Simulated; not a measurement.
# GaPHS (doublet): correlated methods under varied settings

Aim: run GaPHS (doublet) at one geometry under a spread of methods and options, and see what each costs and gives.

The runs use an electronic-structure code, Gaussian basis; the settings change from run to run.

30 further runs of the same task are left out: 3 for a known fault of the program, 10 that didn't finish, 17 set aside as unsound or not needed.

## (1) What is computed

The geometry is a PBE0/def2-TZVP stationary point (not a proven minimum). No spin-orbit coupling is included. The filled d shell of Ga may be among the frozen orbitals whatever the setting's name suggests; the logs give the count.

4 atoms, charge 0, spin multiplicity 2.

Atoms are counted from 1 here; the program's logs count them from 0.

Bond lengths: Ga1–S2 2.383 Å, Ga1–P3 2.716 Å, S2–P3 2.068 Å, P3–H4 1.421 Å. Angles: S2–Ga1–P3 47.3°, Ga1–S2–P3 74.8°, Ga1–P3–S2 57.9°, Ga1–P3–H4 156.5°, S2–P3–H4 98.6°.

## (2) HF/6-31G*

The input, in.yaml:

```yaml
crystal:
  periodic: [false, false, false]
  atoms:
    - {symbol: Ga, position_ang: [0.000000, -0.135446, 1.120787]}
    - {symbol: S, position_ang: [0.000000, 1.132131, -0.896746]}
    - {symbol: P, position_ang: [0.000000, -0.846268, -1.500035]}
    - {symbol: H, position_ang: [0.000000, -0.640869, -2.905642]}
basis:
  gaussian: {orbitals: "6-31G*"}
magnetization: {spin_polarized: false, initial_magnetization: 1}
hamiltonian: {xc: hf}
accuracy: high
output: {orbitals: {seedname: orbitals}}
```

Command:

```console
$ dft run in.yaml --threads 1 --pin off --events-out ev --progress --plain --max-ram 2393MiB
```

The log of the run:

```text
Functional definition: HF
  name "HF"
  cite "Fock, Z. Phys. 61, 126 (1930) doi:10.1007/BF01340294"
  parent pbe
  exchange = exact_x
  correlation = 0
1395 factors; integrals over basis functions are off by at most 4.8e-9 eV
mean field evaluation 1: about -72430.2238 eV, gradient 1.3e1 eV
mean field evaluation 2: about -72430.2796 eV, gradient 1.3e1 eV
mean field evaluation 4: about -72431.1573 eV, gradient 2.7e0 eV
mean field evaluation 8: about -72431.2156 eV, gradient 3.9e-1 eV
mean field evaluation 16: about -72431.2185 eV, gradient 7.6e-8 eV
mean field -72431.21846236 eV, -2661.7981828487 hartree, gradient 7.6e-8 eV, S^2 0.750000; 0 other end points of the search recorded, 0 dependent functions left out
reference -72431.21846236 eV, -2661.7981828487 hartree; 32, 31 occupied and 43, 44 virtual orbitals, 1395 factors
Total energy: -72431.21846236 eV, -2661.7981828487 hartree
```

Wall time 3.3 s (1 thread of Arm Neoverse V2, shared host); peak memory 0.25 GiB.

## (3) MP2 on UHF/6-31G*

Edit in.yaml of step 2 so:

```diff
@@ -9,5 +9,4 @@
   gaussian: {orbitals: "6-31G*"}
-magnetization: {spin_polarized: false, initial_magnetization: 1}
-hamiltonian: {xc: hf}
-accuracy: high
-output: {orbitals: {seedname: orbitals}}
+magnetization: {spin_polarized: true, initial_magnetization: 1}
+correlation: {method: mp2, electrons: outside_noble_gas}
+output: {forces: true}
```

The command is unchanged.

The log of the run, shortened:

```text
Functional definition: HF
  name "HF"
  cite "Fock, Z. Phys. 61, 126 (1930) doi:10.1007/BF01340294"
  parent pbe
[...]
674 factors; integrals over basis functions are off by at most 9.2e-4 eV
[...]
mean field -72431.35205452 eV, -2661.8030922699 hartree, gradient 1.9e-6 eV, S^2 0.770662; 4 other end points of the search recorded, 0 dependent functions left out
24 core orbitals not correlated: weight in the atoms' cores, before any rotation towards them, 0.995 or more for the frozen orbitals, at most 0.004 for the correlated occupied ones
reference -72431.35205452 eV, -2661.8030922699 hartree; 8, 7 occupied and 43, 44 virtual orbitals, 674 factors
second order -7.01399513 eV of doubles, -0.00000000 eV of singles
[...]
Total energy: -72438.36604965 eV, -2662.0608518365 hartree
Atom 0 at     0.000000    -0.135446     1.120787 Å, force    -0.000000     0.128208     0.159307 eV/Å
Atom 1 at     0.000000     1.132131    -0.896746 Å, force     0.000000     0.251876     0.191228 eV/Å
Atom 2 at     0.000000    -0.846268    -1.500035 Å, force     0.000000    -0.366340    -0.427067 eV/Å
Atom 3 at     0.000000    -0.640869    -2.905642 Å, force    -0.000000    -0.013744     0.076532 eV/Å
Dipole moment:     0.000000    -0.085862     0.184606 e Å
```

Wall time 5.5 s (1 thread of Arm Neoverse V2, shared host).

From the report: ⟨S²⟩ of the determinant 0.771 (pure doublet: 0.75).

## (4) BCCD(T) on ROHF/6-31G

The input, in.yaml:

```yaml
crystal:
  periodic: [false, false, false]
  atoms:
    - {symbol: Ga, position_ang: [0.000000, -0.135446, 1.120787]}
    - {symbol: S, position_ang: [0.000000, 1.132131, -0.896746]}
    - {symbol: P, position_ang: [0.000000, -0.846268, -1.500035]}
    - {symbol: H, position_ang: [0.000000, -0.640869, -2.905642]}
basis:
  gaussian: {orbitals: 6-31G}
magnetization: {spin_polarized: false, initial_magnetization: 1}
hamiltonian: {pseudopotentials: {relativity: none}}
correlation: {method: bccd_t, electrons: outside_noble_gas, diis_vectors: 12}
scf: {lower_state_search: off}
```

Same command.

The log of the run, shortened:

```text
Functional definition: HF
  name "HF"
  cite "Fock, Z. Phys. 61, 126 (1930) doi:10.1007/BF01340294"
  parent pbe
[...]
569 factors; integrals over basis functions are off by at most 2.5e-4 eV
[...]
mean field -72427.92195194 eV, -2661.6770383252 hartree, gradient 9.9e-7 eV, S^2 0.750000; 0 other end points of the search recorded, 0 dependent functions left out
24 core orbitals not correlated: weight in the atoms' cores, before any rotation towards them, 0.990 or more for the frozen orbitals, at most 0.010 for the correlated occupied ones
reference -72427.92195194 eV, -2661.6770383252 hartree; 8, 7 occupied and 25, 26 virtual orbitals, 569 factors
second order -3.52045676 eV of doubles, -0.03812853 eV of singles
cycle   1  -4.03225841 eV  change   -4.7e-1 eV  update   9.8e-2
[...]
cycle  12  -4.33325264 eV  change   -8.4e-6 eV  update   7.2e-6
perturbative correction -0.13444006 eV, -0.0049405810 hartree
Total energy: -72432.38964465 eV, -2661.8412230037 hartree
Checks for a lower state left out: stability, starts, cluster_reference, orbital_swaps, neighbouring_geometries, increment
```

Wall time 1.8 s (1 thread of Arm Neoverse V2, shared host).

From the report: correlation -4.4677 eV; largest double amplitude 0.06.

## (5) HF/cc-pVDZ

The input, in.yaml:

```yaml
crystal:
  periodic: [false, false, false]
  atoms:
    - {symbol: Ga, position_ang: [0.000000, -0.135446, 1.120787]}
    - {symbol: S, position_ang: [0.000000, 1.132131, -0.896746]}
    - {symbol: P, position_ang: [0.000000, -0.846268, -1.500035]}
    - {symbol: H, position_ang: [0.000000, -0.640869, -2.905642]}
basis:
  gaussian: {orbitals: cc-pVDZ, fitting: {mean_field: def2-universal-jkfit}}
magnetization: {spin_polarized: false, initial_magnetization: 1}
hamiltonian: {xc: hf}
scf: {lower_state_search: light}
output: {forces: true, orbitals: {seedname: orbitals}}
```

The command is unchanged.

The log of the run, shortened:

```text
Functional definition: HF
  name "HF"
  cite "Fock, Z. Phys. 61, 126 (1930) doi:10.1007/BF01340294"
  parent pbe
[...]
540 factors; integrals over basis functions are off by at most 3.8e-1 eV
[...]
mean field -72439.10043215 eV, -2662.0878398956 hartree, gradient 1.1e-5 eV, S^2 0.750000; 0 other end points of the search recorded, 0 dependent functions left out
[...]
reference -72439.10043215 eV, -2662.0878398956 hartree; 32, 31 occupied and 36, 37 virtual orbitals, 540 factors
Total energy: -72439.10043215 eV, -2662.0878398956 hartree
Atom 0 at     0.000000    -0.135446     1.120787 Å, force    -0.000000     0.269163     0.711382 eV/Å
Atom 1 at     0.000000     1.132131    -0.896746 Å, force     0.000000     0.467039     0.330499 eV/Å
Atom 2 at     0.000000    -0.846268    -1.500035 Å, force    -0.000000    -0.597627    -1.151165 eV/Å
Atom 3 at     0.000000    -0.640869    -2.905642 Å, force     0.000000    -0.138575     0.109285 eV/Å
Dipole moment:     0.000000    -0.172712     0.216913 e Å
```

Wall time 1.1 s (1 thread of Arm Neoverse V2, shared host).

## (6) CASSCF(5,6)/6-31G

Edit in.yaml of step 5 so:

```diff
@@ -8,6 +8,5 @@
 basis:
-  gaussian: {orbitals: cc-pVDZ, fitting: {mean_field: def2-universal-jkfit}}
+  gaussian: {orbitals: 6-31G}
 magnetization: {spin_polarized: false, initial_magnetization: 1}
-hamiltonian: {xc: hf}
+correlation: {active_space: {window: {electrons: 5, orbitals: 6}}}
 scf: {lower_state_search: light}
-output: {forces: true, orbitals: {seedname: orbitals}}
```

Launched as before.

The log of the run:

```text
Functional definition: HF
  name "HF"
  cite "Fock, Z. Phys. 61, 126 (1930) doi:10.1007/BF01340294"
  parent pbe
  exchange = exact_x
  correlation = 0
569 factors; integrals over basis functions are off by at most 2.5e-4 eV
mean field evaluation 1: about -72427.0561 eV, gradient 1.2e1 eV
mean field evaluation 2: about -72427.1456 eV, gradient 1.2e1 eV
mean field evaluation 4: about -72427.8709 eV, gradient 2.2e0 eV
mean field evaluation 8: about -72427.9193 eV, gradient 3.8e-1 eV
mean field evaluation 16: about -72427.9220 eV, gradient 9.9e-7 eV
mean field -72427.92195194 eV, -2661.6770383252 hartree, gradient 9.9e-7 eV, S^2 0.750000; 0 other end points of the search recorded, 0 dependent functions left out
reference -72427.92195194 eV, -2661.6770383252 hartree; 32, 31 occupied and 25, 26 virtual orbitals, 569 factors
state -72428.91594827 eV, -2661.7135670163 hartree
Total energy: -72428.91594827 eV, -2661.7135670163 hartree
```

Run time: 4.4 s. Hardware: 1 thread of Arm Neoverse V2, shared host.

From the report: 300 determinants; active occupations 1.97, 1.96, 1.00, 0.04, 0.03, 0.00.

## (7) HF/cc-pVDZ

Edit in.yaml of step 6 so:

```diff
@@ -8,5 +8,7 @@
 basis:
-  gaussian: {orbitals: 6-31G}
+  gaussian: {orbitals: cc-pVDZ, fitting: {mean_field: def2-universal-jkfit}}
 magnetization: {spin_polarized: false, initial_magnetization: 1}
-correlation: {active_space: {window: {electrons: 5, orbitals: 6}}}
-scf: {lower_state_search: light}
+hamiltonian: {xc: hf}
+accuracy: high
+scf: {lower_state_search: full}
+output: {forces: true, orbitals: {seedname: orbitals}}
```

The command is unchanged.

The log of the run, shortened:

```text
Functional definition: HF
  name "HF"
  cite "Fock, Z. Phys. 61, 126 (1930) doi:10.1007/BF01340294"
  parent pbe
[...]
540 factors; integrals over basis functions are off by at most 3.8e-1 eV
[...]
mean field -72439.10043215 eV, -2662.0878398956 hartree, gradient 8.1e-8 eV, S^2 0.750000; 6 other end points of the search recorded, 0 dependent functions left out
[...]
reference -72439.10043215 eV, -2662.0878398956 hartree; 32, 31 occupied and 36, 37 virtual orbitals, 540 factors
Total energy: -72439.10043215 eV, -2662.0878398956 hartree
Atom 0 at     0.000000    -0.135446     1.120787 Å, force    -0.000000     0.269163     0.711382 eV/Å
Atom 1 at     0.000000     1.132131    -0.896746 Å, force     0.000000     0.467040     0.330498 eV/Å
Atom 2 at     0.000000    -0.846268    -1.500035 Å, force    -0.000000    -0.597627    -1.151165 eV/Å
Atom 3 at     0.000000    -0.640869    -2.905642 Å, force     0.000000    -0.138575     0.109286 eV/Å
Dipole moment:     0.000000    -0.172712     0.216913 e Å
```

It took 5.5 s on 1 thread of Arm Neoverse V2, shared host.

## (8) CISD/def2-SVP

The input, in.yaml:

```yaml
crystal:
  periodic: [false, false, false]
  atoms:
    - {symbol: Ga, position_ang: [0.000000, -0.135446, 1.120787]}
    - {symbol: S, position_ang: [0.000000, 1.132131, -0.896746]}
    - {symbol: P, position_ang: [0.000000, -0.846268, -1.500035]}
    - {symbol: H, position_ang: [0.000000, -0.640869, -2.905642]}
basis:
  gaussian: {orbitals: def2-SVP, point_charges: [{charge: 0.50, position_ang: [3.046, -0.607, 0.615]}]}
magnetization: {spin_polarized: false, initial_magnetization: 1}
correlation: {active_space: {ras: {orbitals: [7, 1, 41], electrons: 15, max_holes: 2, max_particles: 2}, fixed_orbitals: true}}
```

Launched as before.

The log of the run:

```text
Functional definition: HF
  name "HF"
  cite "Fock, Z. Phys. 61, 126 (1930) doi:10.1007/BF01340294"
  parent pbe
  exchange = exact_x
  correlation = 0
689 factors; integrals over basis functions are off by at most 1.3e-3 eV
mean field evaluation 1: about -72425.8626 eV, gradient 1.2e1 eV
mean field evaluation 2: about -72425.8704 eV, gradient 1.2e1 eV
mean field evaluation 4: about -72426.6323 eV, gradient 2.6e0 eV
mean field evaluation 8: about -72426.6831 eV, gradient 1.3e-1 eV
mean field -72426.68342022 eV, -2661.6315231240 hartree, gradient 2.8e-6 eV, S^2 0.750000; 0 other end points of the search recorded, 0 dependent functions left out
reference -72426.68342022 eV, -2661.6315231240 hartree; 32, 31 occupied and 41, 42 virtual orbitals, 689 factors
state -72434.32950120 eV, -2661.9125114173 hartree
Total energy: -72434.32950120 eV, -2661.9125114173 hartree
```

It took 16 s on 1 thread of Arm Neoverse V2, shared host.

From the report: 213,577 determinants.

## (9) CCSD(T) on ROHF/6-31G*

The input, in.yaml:

```yaml
crystal:
  periodic: [false, false, false]
  atoms:
    - {symbol: Ga, position_ang: [0.000000, -0.135446, 1.120787]}
    - {symbol: S, position_ang: [0.000000, 1.132131, -0.896746]}
    - {symbol: P, position_ang: [0.000000, -0.846268, -1.500035]}
    - {symbol: H, position_ang: [0.000000, -0.640869, -2.905642]}
basis:
  gaussian: {orbitals: "6-31G*", point_charges: [{charge: 0.50, position_ang: [3.795, -0.197, 0.131]}]}
magnetization: {spin_polarized: false, initial_magnetization: 1}
correlation: {method: ccsd_t, electrons: outside_noble_gas}
accuracy: high
output: {forces: true}
```

The command is unchanged.

The log of the run, shortened:

```text
Functional definition: HF
  name "HF"
  cite "Fock, Z. Phys. 61, 126 (1930) doi:10.1007/BF01340294"
  parent pbe
[...]
1394 factors; integrals over basis functions are off by at most 4.8e-9 eV
[...]
mean field -72431.21409757 eV, -2661.7980224454 hartree, gradient 8.7e-8 eV, S^2 0.750000; 2 other end points of the search recorded, 0 dependent functions left out
[...]
determinant -72431.21409757 eV, -2661.7980224454 hartree, with singles and doubles -72439.42725713 eV, -2662.0998504923 hartree
determinant -72428.29721139 eV, -2661.6908288556 hartree, with singles and doubles -72436.54237538 eV, -2661.9938330434 hartree
determinant -72428.06300122 eV, -2661.6822217905 hartree, with singles and doubles -72436.78411596 eV, -2662.0027168458 hartree
24 core orbitals not correlated: weight in the atoms' cores, before any rotation towards them, 0.995 or more for the frozen orbitals, at most 0.004 for the correlated occupied ones
reference -72431.21409757 eV, -2661.7980224454 hartree; 8, 7 occupied and 43, 44 virtual orbitals, 1394 factors
second order -7.11401181 eV of doubles, -0.07531381 eV of singles
cycle   1  -8.21305036 eV  change    1.1e-4 eV  update   1.7e-3
[...]
cycle  20  -8.21371075 eV  change   3.2e-10 eV  update   1.8e-9
perturbative correction -0.33595400 eV, -0.0123460817 hartree
[...]
Total energy: -72439.76376232 eV, -2662.1122168298 hartree
Atom 0 at     0.000000    -0.135446     1.120787 Å, force    -0.074463     0.114210     0.226138 eV/Å
Atom 1 at     0.000000     1.132131    -0.896746 Å, force     0.047187     0.623226     0.290227 eV/Å
Atom 2 at     0.000000    -0.846268    -1.500035 Å, force     0.067163    -0.743409    -0.373793 eV/Å
Atom 3 at     0.000000    -0.640869    -2.905642 Å, force    -0.022124    -0.000443    -0.099210 eV/Å
Dipole moment:    -0.213705    -0.074001     0.143630 e Å
```

It took 51 s on 1 thread of Arm Neoverse V2, shared host; peak memory 0.49 GiB.

From the report: correlation -8.5497 eV; T1 0.027; largest double amplitude 0.05.

## (10) CISD/def2-SVPD

The input, in.yaml:

```yaml
crystal:
  periodic: [false, false, false]
  atoms:
    - {symbol: Ga, position_ang: [0.000000, -0.135446, 1.120787]}
    - {symbol: S, position_ang: [0.000000, 1.132131, -0.896746]}
    - {symbol: P, position_ang: [0.000000, -0.846268, -1.500035]}
    - {symbol: H, position_ang: [0.000000, -0.640869, -2.905642]}
basis:
  gaussian: {orbitals: def2-SVPD}
magnetization: {spin_polarized: false, initial_magnetization: 1}
correlation: {active_space: {ras: {orbitals: [7, 1, 65], electrons: 15, max_holes: 2, max_particles: 2}, fixed_orbitals: true}}
```

The command is unchanged.

The log of the run:

```text
Functional definition: HF
  name "HF"
  cite "Fock, Z. Phys. 61, 126 (1930) doi:10.1007/BF01340294"
  parent pbe
  exchange = exact_x
  correlation = 0
902 factors; integrals over basis functions are off by at most 1.2e-3 eV
mean field evaluation 1: about -72425.9361 eV, gradient 1.4e1 eV
mean field evaluation 2: about -72425.9478 eV, gradient 1.4e1 eV
mean field evaluation 4: about -72426.9230 eV, gradient 2.7e0 eV
mean field evaluation 8: about -72426.9835 eV, gradient 4.0e-1 eV
mean field -72426.98625549 eV, -2661.6426521146 hartree, gradient 3.2e-6 eV, S^2 0.750000; 0 other end points of the search recorded, 0 dependent functions left out
reference -72426.98625549 eV, -2661.6426521146 hartree; 32, 31 occupied and 65, 66 virtual orbitals, 902 factors
state -72434.99776761 eV, -2661.9370697549 hartree
Total energy: -72434.99776761 eV, -2661.9370697549 hartree
```

Wall time 77 s (1 thread of Arm Neoverse V2, shared host); peak memory 0.37 GiB.

From the report: 279,423 determinants.

## (11) The runs in one table

Where basis and cores are those of an earlier UCCSDT(Q)/cc-pVDZ run (-72448.2790 eV), and the state is the same kind, the miss against it is given.

| level | correlated | functions | energy (eV) | from UCCSDT(Q) (meV) | time |
| --- | --- | --- | --- | --- | --- |
| HF/6-31G* |  | 75 | -72431.2185 |  | 3.3 s |
| MP2 on UHF/6-31G* | outside noble gas | 75 | -72438.3660 |  | 5.5 s |
| BCCD(T) on ROHF/6-31G | outside noble gas | 57 | -72432.3896 |  | 1.8 s |
| HF/cc-pVDZ |  | 68 | -72439.1004 | 9178.6 | 1.1 s |
| CASSCF(5,6)/6-31G |  | 57 | -72428.9159 |  | 4.4 s |
| HF/cc-pVDZ |  | 68 | -72439.1004 | 9178.6 | 5.5 s |
| CISD/def2-SVP (beside a point charge) | outside noble gas | 73 | -72434.3295 |  | 16 s |
| CCSD(T) on ROHF/6-31G* (beside a point charge) | outside noble gas | 75 | -72439.7638 |  | 51 s |
| CISD/def2-SVPD | outside noble gas | 97 | -72434.9978 |  | 77 s |

## (12) Outcome

| quantity | value |
| --- | --- |
| runs | 9 |
| quickest | HF/cc-pVDZ, 1.1 s |
| slowest | CISD/def2-SVPD, 77 s |

What this shows: Total energies in different bases, with other cores or another treatment of relativity can't be set against each other. CISD/def2-SVPD took 67 times as long as HF/cc-pVDZ; the jobs differ in more than the method. Hartree-Fock, CASSCF and CASCI lack dynamic correlation by design.
